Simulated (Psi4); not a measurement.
# C2H5Br (bromoethane): revPBE/6-31G(d) (spherical functions)

Aim: the vertical singlet–triplet gap of C2H5Br (bromoethane) at revPBE/6-31G* (spherical functions), from 2 runs. 

The results are computed with Psi4 1.11.

4 further runs of the same task are left out: 4 that didn't finish.

**Experimental background.**

From NIST CCCBDB, for the gas: dipole moment 2.03 D.

How close the calculation comes is told below.

### Step 1. The system as given

The species is C2H5Br (8 atoms), meant as a singlet with charge 0. SMILES: `CCBr`. The coordinates come from a PBE0-D4/def2-TZVP relaxation.

Bond lengths: C1–C2 1.506 Å, C2–Br3 1.950 Å, C1–H4 1.095 Å, C1–H5 1.091 Å, C1–H6 1.091 Å, C2–H7 1.088 Å, C2–H8 1.088 Å. Some angles: C1–C2–Br3 111.6°, C1–C2–H7 112.5°, C1–C2–H8 112.5°, Br3–C2–H7 105.3°, Br3–C2–H8 105.3°, C2–C1–H4 109.4°, C2–C1–H5 111.3°, C2–C1–H6 111.3°, H7–C2–H8 109.2°, H4–C1–H5 108.3°.

### Step 2. Energy and forces at revPBE/6-31G(d) (spherical functions)

c2h5br.py reads:

```python
import psi4

psi4.set_memory('1600 MB')
psi4.set_num_threads(1)
psi4.core.set_output_file('c2h5br.out', False)

m = psi4.geometry("""
C     -0.429100     0.590100    -0.328800
C      0.243000    -0.639200     0.222500
Br     1.994500    -0.223400     0.972400
H     -1.406200     0.316400    -0.739300
H      0.162900     1.040400    -1.126700
H     -0.582800     1.339300     0.449000
H      0.428800    -1.390300    -0.542500
H     -0.318900    -1.090600     1.037600
units angstrom
symmetry c1
no_reorient
no_com
""")

options = {'basis': '6-31G*', 'reference': 'rks', 'puream': True, 'e_convergence': 1e-09, 'd_convergence': 1e-08, 'scf_type': 'pk', 'dft_radial_points': 99, 'dft_spherical_points': 590}
psi4.set_options(options)

e_tot = psi4.gradient("REVPBE")
print('gradient / Eh bohr^-1')
print(e_tot.np.round(6))
```

Run with:

```console
$ python c2h5br.py
```

c2h5br.out, cut to the lines that bear on the results:

```text
[...]
  Running in c1 symmetry.
[...]
  Nuclear repulsion =  164.590838582925386
[...]
  Multiplicity = 1
[...]
  Nalpha       = 26
  Nbeta        = 26
[...]
    Number of basis functions: 70
[...]
   @RKS iter   1: -2652.29469359182531   -1.24537e+00   2.35152e-02 DIIS/ADIIS
[...]
   @RKS iter  11: -2652.82661158700148   -1.40972e-11   8.48742e-09 DIIS
[...]
    Orbital Energies [Eh]
    ---------------------
    Doubly Occupied:
       1A   -480.968061     2A    -61.798771     3A    -55.707733
       4A    -55.703543     5A    -55.703526     6A     -9.955936
       7A     -9.905457     8A     -8.406054     9A     -6.281559
      10A     -6.267699    11A     -6.267606    12A     -2.461032
      13A     -2.457475    14A     -2.457399    15A     -2.447149
      16A     -2.447148    17A     -0.748596    18A     -0.662207
      19A     -0.557552    20A     -0.423758    21A     -0.398201
      22A     -0.360234    23A     -0.328465    24A     -0.315375
      25A     -0.235148    26A     -0.233932
[...]
  @RKS Final Energy: -2652.82661158700148
   => Energetics <=
    Nuclear Repulsion Energy =            164.5908385829253859
    One-Electron Energy =               -4014.8923050874195724
    Two-Electron Energy =                1301.2679960770428806
    DFT Exchange-Correlation Energy =    -103.7931411595499895
    Empirical Dispersion Energy =           0.0000000000000000
    VV10 Nonlocal Energy =                  0.0000000000000000
    Total Energy =                      -2652.8266115870014801
[...]
 Multipole Moments:
 ------------------------------------------------------------------------------------
     Multipole            Electronic (a.u.)      Nuclear  (a.u.)        Total (a.u.)
 ------------------------------------------------------------------------------------
 L = 1.  Multiply by 2.5417464519 to convert [e a0] to [Debye]
 Dipole X            :       -127.3459265          126.5638403           -0.7820862
 Dipole Y            :         14.8181512          -14.9258128           -0.1076616
 Dipole Z            :        -61.7172027           61.3675331           -0.3496696
 Magnitude           :                                                    0.8634342
[...]
  -Total Gradient:
     Atom            X                  Y                   Z
    ------   -----------------  -----------------  -----------------
       1        0.002048816960    -0.002644961592     0.001456913177
       2        0.002074156267     0.002775452756     0.000472799381
       3       -0.013167969513    -0.002328919864    -0.005791181255
       4        0.007038869735     0.001668326582     0.003013897746
       5       -0.003684553218    -0.003517529030     0.005829820774
       6        0.001505210165    -0.005597130117    -0.005126524415
       7       -0.000542123376     0.005879867164     0.005637918835
       8        0.004728574265     0.003764180372    -0.005493044106
[...]
```

On the terminal:

```text
gradient / Eh bohr^-1
[[ 0.002049 -0.002645  0.001457]
 [ 0.002074  0.002775  0.000473]
 [-0.013168 -0.002329 -0.005791]
 [ 0.007039  0.001668  0.003014]
 [-0.003685 -0.003518  0.00583 ]
 [ 0.001505 -0.005597 -0.005127]
 [-0.000542  0.00588   0.005638]
 [ 0.004729  0.003764 -0.005493]]
```

Run time: 11 s. Hardware: 1 thread of AMD EPYC 9R45 (Zen 5), shared host; peak memory 0.98 GiB.

### Step 3. The triplet, same level

input.json reads:

```json
{
 "schema_name": "qcschema_input",
 "schema_version": 1,
 "molecule": {
  "schema_name": "qcschema_molecule",
  "schema_version": 2,
  "symbols": ["C", "C", "Br", "H", "H", "H", "H", "H"],
  "geometry": [-0.81088148, 1.11512739, -0.62134195, 0.45920345, -1.20791294, 0.42046406, 3.76905876, -0.42216482, 1.83756968, -2.65733288, 0.59790935, -1.39707452, 0.30783639, 1.96607106, -2.12915442, -1.10133239, 2.5309102, 0.84848703, 0.81031456, -2.62728623, -1.02517642, -0.60263366, -2.06093531, 1.96077983],
  "molecular_charge": 0,
  "molecular_multiplicity": 3,
  "fix_symmetry": "c1",
  "fix_com": true,
  "fix_orientation": true
 },
 "driver": "gradient",
 "model": {
  "method": "revpbe",
  "basis": "6-31G*"
 },
 "keywords": {
  "reference": "uks",
  "puream": true,
  "e_convergence": 1e-09,
  "d_convergence": 1e-08,
  "scf_type": "pk",
  "dft_radial_points": 99,
  "dft_spherical_points": 590,
  "maxiter": 200
 }
}
```

Run with:

```console
$ psi4 --qcschema input.json -n 1 --memory 1600MB
```

stdout, cut to the lines that bear on the results:

```text
[...]
  Running in c1 symmetry.
[...]
  Nuclear repulsion =  164.590838577800611
[...]
  Multiplicity = 3
[...]
  Nalpha       = 27
  Nbeta        = 25
[...]
    Number of basis functions: 70
[...]
   @UKS iter   1: -2652.00066083473530   -9.51338e-01   2.39592e-02 ADIIS/DIIS
[...]
   @UKS iter  16: -2652.61594703688979   -1.50067e-11   5.72277e-09 DIIS
[...]
   @S^2 Observed:                2.002418183E+00
[...]
  @UKS Final Energy: -2652.61594703688979
   => Energetics <=
    Nuclear Repulsion Energy =            164.5908385778006107
    One-Electron Energy =               -4013.5802229880287086
    Two-Electron Energy =                1300.1843611179133404
    DFT Exchange-Correlation Energy =    -103.8109237445750352
    Empirical Dispersion Energy =           0.0000000000000000
    VV10 Nonlocal Energy =                  0.0000000000000000
    Total Energy =                      -2652.6159470368897928
[...]
 Multipole Moments:
 ------------------------------------------------------------------------------------
     Multipole            Electronic (a.u.)      Nuclear  (a.u.)        Total (a.u.)
 ------------------------------------------------------------------------------------
 L = 1.  Multiply by 2.5417464519 to convert [e a0] to [Debye]
 Dipole X            :       -126.9767342          126.5638404           -0.4128937
 Dipole Y            :         14.7969497          -14.9258129           -0.1288633
 Dipole Z            :        -61.5385229           61.3675330           -0.1709899
 Magnitude           :                                                    0.4651070
[...]
  -Total Gradient:
     Atom            X                  Y                   Z
    ------   -----------------  -----------------  -----------------
       1        0.008940564965     0.011268650446     0.002089009039
       2        0.090710808284    -0.000663435803     0.043035204413
       3       -0.112136847744    -0.022515542246    -0.048786209203
       4        0.008900971144    -0.005053813295     0.005170426294
       5       -0.005222009166    -0.005266809925     0.007459239042
       6        0.001488111120    -0.007952782702    -0.006713238922
       7       -0.000624930071     0.016808707268     0.007921819148
       8        0.007944501445     0.013374188400    -0.010175536739
[...]
```

The result, in JSON:

```text
{
 "driver": "gradient",
 "model": {
  "method": "revpbe",
  "basis": "6-31G*"
 },
 "success": true,
 "return_result": [0.008940564965369623, 0.011268650445827814, 0.002089009038676995, 0.09071080828448552, -0.0006634358033242305, 0.04303520441267991, -0.11213684774409316, -0.022515542245735404, -0.048786209202708125, 0.008900971143945419, -0.005053813295379572, 0.005170426293980429, -0.005222009166106656, -0.005266809924960092, 0.007459239041603644, 0.0014881111203314049, -0.007952782702243533, -0.006713238921623149, -0.000624930070877848, 0.016808707268113593, 0.007921819148075687, 0.007944501444948002, 0.01337418839968578, -0.010175536739090357],
 "properties": {
  "calcinfo_nbasis": 70,
  "calcinfo_nmo": 70,
  "calcinfo_nalpha": 27,
  "calcinfo_nbeta": 25,
  "calcinfo_natom": 8,
  "nuclear_repulsion_energy": 164.5908385778006,
  "return_energy": -2652.61594703689,
  "return_gradient": [0.008940564965369623, 0.011268650445827814, 0.002089009038676995, 0.09071080828448552, -0.0006634358033242305, 0.04303520441267991, -0.11213684774409316, -0.022515542245735404, -0.048786209202708125, 0.008900971143945419, -0.005053813295379572, 0.005170426293980429, -0.005222009166106656, -0.005266809924960092, 0.007459239041603644, 0.0014881111203314049, -0.007952782702243533, -0.006713238921623149, -0.000624930070877848, 0.016808707268113593, 0.007921819148075687, 0.007944501444948002, 0.01337418839968578, -0.010175536739090357],
  "scf_one_electron_energy": -4013.5802229880287,
  "scf_two_electron_energy": 1300.1843611179133,
  "scf_xc_energy": -103.81092374457504,
  "scf_dipole_moment": [-0.41289373541498264, -0.12886326240952783, -0.1709899055981552],
  "scf_total_energy": -2652.61594703689,
  "scf_total_gradient": [0.008940564965369623, 0.011268650445827814, 0.002089009038676995, 0.09071080828448552, -0.0006634358033242305, 0.04303520441267991, -0.11213684774409316, -0.022515542245735404, -0.048786209202708125, 0.008900971143945419, -0.005053813295379572, 0.005170426293980429, -0.005222009166106656, -0.005266809924960092, 0.007459239041603644, 0.0014881111203314049, -0.007952782702243533, -0.006713238921623149, -0.000624930070877848, 0.016808707268113593, 0.007921819148075687, 0.007944501444948002, 0.01337418839968578, -0.010175536739090357],
  "scf_iterations": 16
 }
}
```

It took 18 s on 1 thread of AMD EPYC 9R45 (Zen 5), shared host; peak memory 0.98 GiB.

### Step 4. What came out

At revPBE/6-31G* (spherical functions):

```
                                        quantity           value
                           singlet: total energy  -2652.82661 Eh
                          singlet: dipole moment          2.19 D
                            singlet: HOMO energy        -6.37 eV
                            singlet: LUMO energy        -0.61 eV
                          singlet: HOMO–LUMO gap         5.76 eV
               singlet: largest force on an atom      0.749 eV/Å
                           triplet: total energy  -2652.61595 Eh
                          triplet: dipole moment          1.18 D
     triplet: HOMO energy (highest over α and β)        -1.00 eV
                                   triplet: ⟨S²⟩           2.002
               triplet: largest force on an atom      6.394 eV/Å
vertical energy of the triplet above the singlet        5.732 eV
```

At this shape the triplet lies 5.73 eV (132 kcal/mol) above the singlet. The largest force (singlet) is 0.75 eV/Å: the shape isn't a stationary point for this species at this level. At revPBE/6-31G*: Experiment gives 2.03 D for the dipole moment (NIST CCCBDB), so the computed value is 0.16 D (8 %) too high.
